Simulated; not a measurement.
# N vacancy in GaN, part 2 of 2

What does a N vacancy cost in GaN, and how do its neighbours move? It is set in a cell of 48 host atoms, in the charges +2, +1, 0.

DFT PBE, scalar-relativistic, plane waves, PAW. Earlier steps stand in the parts before.

### Step 10. Charge state +2

The start comes from the relaxed geometry of the nearest charge.

input.yaml reads:

```yaml
crystal:
  lattice:
    - [-3.218370816, 5.5743817707, -5.2431684095]
    - [6.4367416318, 1.0e-10, -5.2431684095]
    - [-3.2183708159, -5.5743817708, -5.2431684095]
  atoms:
    - { symbol: Ga, position: [0.0033896928, 0.1700563595, 0.3367230262], spin: 0.25 }
    - { symbol: Ga, position: [0.6658137338, 0.3336591659, 0.5002174021] }
    - { symbol: Ga, position: [0.3345674085, 0.0017628011, 0.1657652918] }
    - { symbol: Ga, position: [0.1668840688, 0.8324804004, 0.5003258325] }
    - { symbol: Ga, position: [0.8324319585, 0.5012340752, 0.1684294678] }
    - { symbol: Ga, position: [0.5002812077, 0.6662271083, 0.3339299757] }
    - { symbol: Ga, position: [0.1669924992, 0.3335507354, -0.0008529329] }
    - { symbol: Ga, position: [0.8350961345, -0.0009013748, 0.6679007418] }
    - { symbol: Ga, position: [0.4995604416, 0.167263309, 0.833614541] }
    - { symbol: Ga, position: [0.0005966424, 0.6669478744, 0.8328937749] }
    - { symbol: Ga, position: [0.6663249676, 0.8329916343, -0.000341699] }
    - { symbol: Ga, position: [0.334005179, 0.5006718456, 0.6673385123] }
    - { symbol: Ga, position: [0.0019531495, 0.8310028125, 0.1661032913], spin: 0.25 }
    - { symbol: Ga, position: [0.6643361459, -0.0005633754, 0.3352864828], spin: 0.25 }
    - { symbol: Ga, position: [0.3333612126, 0.666430384, 0.0002638217] }
    - { symbol: Ga, position: [0.1678121639, 0.4995805183, 0.3333733295] }
    - { symbol: Ga, position: [0.832769958, 0.1686198161, -0.0023305208], spin: 0.25 }
    - { symbol: Ga, position: [0.4996059507, 0.3339122898, 0.1660531529] }
    - { symbol: Ga, position: [0.1672456231, -0.0006135138, 0.8329392841] }
    - { symbol: Ga, position: [0.8327198195, 0.6662726174, 0.5005789564] }
    - { symbol: Ga, position: [0.4997637173, 0.833597155, 0.6666945459] }
    - { symbol: Ga, position: [3.99962e-05, 0.3344788306, 0.6662471849] }
    - { symbol: Ga, position: [0.6669304883, 0.5000278792, 0.8330970507] }
    - { symbol: Ga, position: [0.3329138516, 0.1667066629, 0.5011454972] }
    - { symbol: "N", position: [0.5429250121, 0.2064935761, 0.3729225384] }
    - { symbol: "N", position: [0.2072830668, 0.8771581104, 0.0432273732] }
    - { symbol: "N", position: [0.0395892051, 0.7095916787, 0.3731602428] }
    - { symbol: "N", position: [0.7098940399, 0.3739497335, 0.0438247771] }
    - { symbol: "N", position: [0.37446425, 0.541811639, 0.2080057201] }
    - { symbol: "N", position: [0.0398269094, 0.2062558718, 0.8762583454] }
    - { symbol: "N", position: [0.7104914438, 0.8765607066, 0.5406164002] }
    - { symbol: "N", position: [0.3751449723, 0.0413390534, 0.7077975834] }
    - { symbol: "N", position: [0.8746723867, 0.5411309167, 0.7084783057] }
    - { symbol: "N", position: [0.5415652409, 0.7082319075, 0.8748985742] }
    - { symbol: "N", position: [0.2080486342, 0.3747153009, 0.5413819675] }
    - { symbol: "N", position: [0.2064587631, 0.040488515, 0.3728951726] }
    - { symbol: "N", position: [0.8738218484, 0.2062285059, 0.5397920965] }
    - { symbol: "N", position: [0.5436443273, 0.8757062658, 0.2079828497] }
    - { symbol: "N", position: [0.3749327485, 0.7084544187, 0.5410491355] }
    - { symbol: "N", position: [0.0395618393, 0.3731254298, 0.2071551817] }
    - { symbol: "N", position: [0.7076553073, 0.5412062917, 0.3755134115] }
    - { symbol: "N", position: [0.3745396251, 0.2088467448, 0.0409886407] }
    - { symbol: "N", position: [0.0421800781, 0.874321974, 0.7078729584] }
    - { symbol: "N", position: [0.7090395991, 0.041316183, 0.8769776606] }
    - { symbol: "N", position: [0.2077158022, 0.5415994152, 0.8751210854] }
    - { symbol: "N", position: [0.8746495163, 0.710310994, 0.0423729325] }
    - { symbol: "N", position: [0.541787752, 0.3743824688, 0.7082660818] }
  host:
    lattice:
      - [3.2183708159, 0.0, 0.0]
      - [-1.609185408, 2.7871908854, 0.0]
      - [0.0, 0.0, 5.2431684095]
    atoms:
      - { symbol: Ga, position: [0.6666666667, 0.3333333333, 0.4991348631] }
      - { symbol: Ga, position: [0.3333333333, 0.6666666667, 0.9991348631] }
      - { symbol: "N", position: [0.6666666667, 0.3333333333, 0.8758651369] }
      - { symbol: "N", position: [0.3333333333, 0.6666666667, 0.3758651369] }
total_charge: 2
basis:
  ecutwfc: 420
  xc_grid: 2
kpoints:
  mp_grid: { grid: [1, 1, 1], shift: [0.0, 0.0, 0.0] }
hamiltonian:
  xc: pbe
scf:
  occupations: { method: gaussian, width: 0.01 }
output:
  forces: true
  stress: false
  eigenvalues: true
  populations: true
  charged_corrections:
    defect_position: [0.87471162, 0.04137829, 0.20804495]
    epsilon: [[10.4928, 0.0, 0.0], [0.0, 10.4928, 0.0], [0.0, 0.0, 11.6882]]
magnetization:
  spin_polarized: true
relax:
  adjacent_minimum: "off"
  f_tol: 0.025
  max_steps: 45
```

The run is started by

```bash
$ dft run input.yaml --threads 4 --pin off --max-ram 10240MiB --backend cpu --events-out ev --progress --plain --runs-dir out
```

Standard output, shortened:

```text
Warning: RAYON_NUM_THREADS=4 ignored (pool sized by the plan → 4); use --threads N
[...]
Pseudopotentials: kind: paw
Pseudopotential: Ga, paw, valence charge 13, recommended cutoff 420 eV (normal), Ga.paw
Pseudopotential: N, paw, valence charge 5, recommended cutoff 420 eV (normal), N.paw
Functional definition: PBE
[...]
Crystal: 47 atoms, lattice volume = 564.388 Å³
[...]
Starting moments: Σ|m| = 1 μB on 4 of 47 sites; this step starts from the density that it was given
[...]
spin=Collinear: Kerker preconditioning applied to the charge; magnetization (m = ρ↑ − ρ↓) channel mixes plain (no charge-response kernel on spin).
[...]
SCF iter   6: F=—  HF=-99663.171049 eV  |F-HF|=—  |Δ(HF+E_count)|=   1.10e-6  Δρ=3.62e-6 (↑3.56e-6 ↓3.62e-6)  dr2=1.01e-6  dr2_m=2.18e-9  M=1.000 μB ∫|m|=1.156 μB  β_m=0.86  ethr=8.77e-10  ⟨swp⟩=2.0  Hψ=848  notcnv=0  defer=86
```

### Step 11. The log goes on: N vacancy (site b), charge +2, atoms relaxed at the host's cell

The log, continued, shortened:

```text
SCF iter   7: F=-99663.171049 eV  HF=-99663.171049 eV  |F-HF|=2.23e-7  |Δ(HF+E_count)|=   4.32e-8  Δρ=2.25e-6 (↑2.25e-6 ↓2.21e-6)  dr2=2.60e-7  dr2_m=3.86e-10  M=1.000 μB ∫|m|=1.156 μB  ethr=2.17e-10  ⟨swp⟩=8.0  Hψ=1896  notcnv=0
[...]
relax step   2: F+E_penalty+E_count = -99663.17104922 eV  Δ(F+E_penalty+E_count) = -4.644e-3 eV  max|allowed force component| = 5.967e-2 eV/Å  Δτ_max = 0.0056 Å  (7 SCF iters, dr2 threshold 9.23e-7 eV, accepted)
[...]
  F (periodic)     = -99663.172743  (uncorrected; the corrections below are reported, never added to it)
[...]
  F Makov-Payne    = -99662.263167  (F + E_corr1; no measured alignment; for a localised charge, not one spread in a band: unchecked)
  no potential alignment in this run, which stands beside a crystal: run the host's input off dft write-host-input, and read the two finished runs by dft place-levels (neither reads a slab, a wire or a sheet, whose cell leaves a vacuum)
--- Band table (eV) ---
```

### Step 12. The output, continued: N vacancy (site b), charge +2, atoms relaxed at the host's cell

The log, continued, shortened:

```text
[...]
--- Relaxed structure (3 steps of the walk, 3 accepted, 0 SCFs on fresh bases) ---
  F+E_penalty+E_count = -99663.17274275 eV   max|allowed force component| = 1.989e-2 eV/Å
  atoms:
    - { symbol: Ga, position: [0.0030302052054401174, 0.1696968718721069, 0.3363635385387735] }
    - { symbol: Ga, position: [0.6655420804110624, 0.3331366929292992, 0.5000438790138751] }
[...]
    34      N      5.6929     0.0266
    35      N      5.6815     0.0439
    36      N      5.6815     0.0439
    37      N      5.6823     0.0472
    38      N      5.6890     0.0591
    39      N      5.6815     0.0439
    40      N      5.6849     0.0756
    41      N      5.6849     0.0756
    42      N      5.6849     0.0756
    43      N      5.6823     0.0472
    44      N      5.6890     0.0591
    45      N      5.6823     0.0472
    46      N      5.6890     0.0591
  spilling = 0.001909 (of n_electrons = 425.000000)
```

Run time: 12 s. Hardware: 4 threads of Intel Xeon 6975P-C (Granite Rapids), shared host; peak memory 1.2 GiB.

Step by step:

```
step  energy from step 1 (eV/cell)  largest force component (eV/Å)
   1                        0.0000                          0.1215
   2                       -0.0046                          0.0597
   3                       -0.0063                          0.0199
```

Step 1 is the start.

Largest move: Ga12, 0.01 Å.

Total moment 1.00 μB. The largest moments inside atomic spheres (μB): N41 (0.06), N43 (0.06), N42 (0.06).

### Step 13. Charge +2, second spin start

From the relaxed positions the run starts again with a total moment of 3 μB; the lower of the two states is kept.

input.yaml reads:

```yaml
crystal:
  lattice:
    - [-3.218370816, 5.5743817707, -5.2431684095]
    - [6.4367416318, 1.0e-10, -5.2431684095]
    - [-3.2183708159, -5.5743817708, -5.2431684095]
  atoms:
    - { symbol: Ga, position: [0.0030302052, 0.1696968719, 0.3363635385], spin: 0.75 }
    - { symbol: Ga, position: [0.6655420804, 0.3331366929, 0.500043879] }
    - { symbol: Ga, position: [0.3344404347, 0.0012119552, 0.1658886301] }
    - { symbol: Ga, position: [0.1667105457, 0.8322087471, 0.4998033596] }
    - { symbol: Ga, position: [0.8325552968, 0.5011071014, 0.1678786219] }
    - { symbol: Ga, position: [0.4997729563, 0.6664799403, 0.333593441] }
    - { symbol: Ga, position: [0.1664700263, 0.3333772123, -0.0011245863] }
    - { symbol: Ga, position: [0.8345452885, -0.0007780365, 0.6677737681] }
    - { symbol: Ga, position: [0.4998132736, 0.1669267743, 0.8331062897] }
    - { symbol: Ga, position: [0.0002601077, 0.666439623, 0.833146607] }
    - { symbol: Ga, position: [0.6661416002, 0.8328082668, -0.0005250665] }
    - { symbol: Ga, position: [0.3335591296, 0.5002257963, 0.666892463] }
    - { symbol: Ga, position: [0.0017657926, 0.8315648451, 0.1662247567], spin: 0.75 }
    - { symbol: Ga, position: [0.6648981784, -0.00044191, 0.3350991259], spin: 0.75 }
    - { symbol: Ga, position: [0.333581537, 0.6666723262, 1.6528e-05] }
    - { symbol: Ga, position: [0.167610779, 0.4993454456, 0.333513788] }
    - { symbol: Ga, position: [0.8328914233, 0.1684324593, -0.0017684883], spin: 0.75 }
    - { symbol: Ga, position: [0.4997600866, 0.333941282, 0.1662067503] }
    - { symbol: Ga, position: [0.1672746153, -0.0004599164, 0.8330934199] }
    - { symbol: Ga, position: [0.832873417, 0.6664267532, 0.5006079486] }
    - { symbol: Ga, position: [0.5000056595, 0.8333498614, 0.6669148703] }
    - { symbol: Ga, position: [0.0001804546, 0.3342774456, 0.6660121123] }
    - { symbol: Ga, position: [0.6666831947, 0.5002482037, 0.8333389928] }
    - { symbol: Ga, position: [0.332678779, 0.1668471213, 0.5009441123] }
    - { symbol: "N", position: [0.5426900284, 0.2066590189, 0.3731923202] }
    - { symbol: "N", position: [0.2076966331, 0.877069974, 0.0432839101] }
    - { symbol: "N", position: [0.0398589869, 0.7093566951, 0.3733256856] }
    - { symbol: "N", position: [0.7099505767, 0.3743632998, 0.0437366407] }
    - { symbol: "N", position: [0.3745043892, 0.5419664834, 0.2081491999] }
    - { symbol: "N", position: [0.0399923523, 0.2065256536, 0.8760233617] }
    - { symbol: "N", position: [0.7104033074, 0.8766172434, 0.5410299665] }
    - { symbol: "N", position: [0.3752998168, 0.0414825332, 0.7078377225] }
    - { symbol: "N", position: [0.8748158666, 0.5411710559, 0.7086331501] }
    - { symbol: "N", position: [0.541550016, 0.7082166826, 0.8748833493] }
    - { symbol: "N", position: [0.208027842, 0.3746945087, 0.5413611753] }
    - { symbol: "N", position: [0.2063722943, 0.0405655078, 0.3729742263] }
    - { symbol: "N", position: [0.8738988411, 0.2063075597, 0.5397056277] }
    - { symbol: "N", position: [0.5439770235, 0.8757676853, 0.2078928396] }
    - { symbol: "N", position: [0.3750258874, 0.7084228615, 0.541339324] }
    - { symbol: "N", position: [0.039640893, 0.373038961, 0.2072321745] }
    - { symbol: "N", position: [0.7078362483, 0.5415126272, 0.3757671762] }
    - { symbol: "N", position: [0.3748459606, 0.2091005095, 0.0411695817] }
    - { symbol: "N", position: [0.0424338429, 0.874502915, 0.7081792939] }
    - { symbol: "N", position: [0.7091010186, 0.0412261729, 0.8773103569] }
    - { symbol: "N", position: [0.2080059907, 0.5416925541, 0.8750895281] }
    - { symbol: "N", position: [0.8745595062, 0.7106436902, 0.042434352] }
    - { symbol: "N", position: [0.5417561948, 0.3746726573, 0.7083592207] }
  host:
    lattice:
      - [3.2183708159, 0.0, 0.0]
      - [-1.609185408, 2.7871908854, 0.0]
      - [0.0, 0.0, 5.2431684095]
    atoms:
      - { symbol: Ga, position: [0.6666666667, 0.3333333333, 0.4991348631] }
      - { symbol: Ga, position: [0.3333333333, 0.6666666667, 0.9991348631] }
      - { symbol: "N", position: [0.6666666667, 0.3333333333, 0.8758651369] }
      - { symbol: "N", position: [0.3333333333, 0.6666666667, 0.3758651369] }
total_charge: 2
basis:
  ecutwfc: 420
  xc_grid: 2
kpoints:
  mp_grid: { grid: [1, 1, 1], shift: [0.0, 0.0, 0.0] }
hamiltonian:
  xc: pbe
scf:
  occupations: { method: gaussian, width: 0.01 }
output:
  forces: true
  stress: false
  eigenvalues: true
  populations: true
  charged_corrections:
    defect_position: [0.87471162, 0.04137829, 0.20804495]
    epsilon: [[10.4928, 0.0, 0.0], [0.0, 10.4928, 0.0], [0.0, 0.0, 11.6882]]
magnetization:
  spin_polarized: true
relax:
  adjacent_minimum: "off"
  f_tol: 0.025
  max_steps: 45
```

The run is started by

```bash
$ dft run input.yaml --threads 4 --pin off --max-ram 10240MiB --backend cpu --events-out ev --progress --plain --runs-dir out
```

Standard output, shortened:

```text
Warning: RAYON_NUM_THREADS=4 ignored (pool sized by the plan → 4); use --threads N
[...]
Pseudopotentials: kind: paw
Pseudopotential: Ga, paw, valence charge 13, recommended cutoff 420 eV (normal), Ga.paw
Pseudopotential: N, paw, valence charge 5, recommended cutoff 420 eV (normal), N.paw
Functional definition: PBE
[...]
Crystal: 47 atoms, lattice volume = 564.388 Å³
[...]
Fermi energy:    8.950734 eV
[...]
--- Forces (eV/Å), atoms counted from 1 ---
  atom   1  Ga     0.00000000    -0.00000000     0.00178356
  atom   2  Ga     0.00216285     0.00225178     0.00499916
  atom   3  Ga     0.00552832    -0.00032253     0.00602388
  atom   4  Ga     0.00086868    -0.00299897     0.00499916
  atom   5  Ga    -0.00304348    -0.00462640     0.00602388
  atom   6  Ga    -0.00371416     0.00061387     0.00919045
  atom   7  Ga    -0.00303152     0.00074719     0.00499916
  atom   8  Ga    -0.00248484     0.00494893     0.00602388
[...]
```

### Step 14. More of the same log: N vacancy (site b), charge +2, atoms relaxed at the host's cell, started again with a moment of 3 muB

Output, continued, shortened:

```text
  atom  33  N      0.00004723     0.00049634    -0.01165953
  atom  34  N     -0.00000000     0.00000000    -0.00983747
  atom  35  N     -0.00000000     0.00000000    -0.00491845
  atom  36  N     -0.00019534     0.00106107    -0.00589605
  atom  37  N     -0.00082124    -0.00069970    -0.00589605
  atom  38  N     -0.00057241     0.00100330    -0.01071811
  atom  39  N      0.00254237     0.00167336    -0.00844944
[...]
    34      N      5.6929     0.0266
    35      N      5.6815     0.0439
    36      N      5.6815     0.0439
    37      N      5.6824     0.0472
    38      N      5.6890     0.0591
    39      N      5.6815     0.0439
    40      N      5.6849     0.0756
    41      N      5.6849     0.0756
    42      N      5.6849     0.0756
    43      N      5.6824     0.0472
    44      N      5.6890     0.0591
    45      N      5.6824     0.0472
    46      N      5.6890     0.0591
  spilling = 0.001909 (of n_electrons = 425.000000)
```

Wall time 7.8 s (4 threads of Intel Xeon 6975P-C (Granite Rapids), shared host); peak memory 1.2 GiB.

Relaxation path:

```
step  energy from step 1 (eV/cell)  largest force component (eV/Å)
   1                        0.0000                          0.0203
   2                        0.0000                          0.0199
```

Step 1 is the start. Step 2 solves the same geometry again.

Total moment 1.00 μB. The largest moments inside atomic spheres (μB): N43 (0.06), N41 (0.06), N42 (0.06).

Both starts end within 3 meV of each other, with 1.00 and 1.00 μB.

### Step 15. Putting the energies together

| charge | E(defect cell) - E(host) (eV) | image and alignment correction (eV) | over the neutral state, Fermi level at the valence top (eV) | formation energy (eV) | moment over the host's (μB) | largest move (Å) | neighbours |
| --- | --- | --- | --- | --- | --- | --- | --- |
| +2 | 366.436 | 0.228 | -1.544 | 1.17 | 1.00 | 0.05 | 3 Ga at 1.99 Å, 1 Ga at 2.02 Å |
| +1 | 375.393 | 0.035 | -2.038 | 0.68 | 0.00 | 0.05 | 3 Ga at 1.99 Å, 1 Ga at 2.02 Å |
| 0 | 386.727 | 0.000 | 0.000 | 2.71 | 1.00 | 0.04 | 3 Ga at 1.99 Å, 1 Ga at 2.01 Å |

Atoms are taken from and returned to the elements' standard states: N -384.013 eV an atom at this level. Charged cells are corrected for image charges with the static dielectric tensor and aligned with the host's potential at far atoms (dft place-levels); the valence top of the host lies at 9.261 eV on the runs' scale, and no band-filling term is added.

```
Fermi level (eV)  charge +2  charge +1  charge 0
            0.00       1.17       0.68      2.71
            0.43       2.03       1.10      2.71
            0.86       2.88       1.53      2.71
            1.28       3.74       1.96      2.71
            1.71       4.59       2.39      2.71
```

### Step 16. Outcome

What follows sums up all 2 parts.

```
                                                  quantity                           value
        formation energy, neutral (Γ alone, not converged)                         2.71 eV
                                 moment, neutral (Γ alone)                         1.00 μB
nearest atoms after relaxation, one image of each, neutral  3 Ga at 1.99 Å, 1 Ga at 2.01 Å
                       level (+2/+1) above the valence top      -0.49 eV (outside the gap)
                        level (+1/0) above the valence top       2.04 eV (outside the gap)
```

The zone centre alone is far too coarse a mesh for this cell, so these numbers show that error and are not the defect's properties. The neutral defect changes the cell's moment by 1.00 μB. Spin was allowed in some charges only (not in +1): their moments are zero by construction, and levels between the two kinds of run can be off. Among the charges computed the stable one is +1 at the valence top and stays so across the gap of 1.71 eV. In charges +2 and 0 the extra carrier would gain by moving to a band edge of the host at this level and cell size; a small cell and a semilocal functional both favour that, so a real bound level isn't ruled out. Levels are placed in the host's Kohn-Sham gap, which is usually too small at this level and squeezes them. With 48 host sites the defect feels its images, so energies are good to tenths of an eV at best. A distortion of lower symmetry was not tried.

A log calls its force constants unconverged on the k mesh, so modes and the static dielectric constant formed from them are rough.
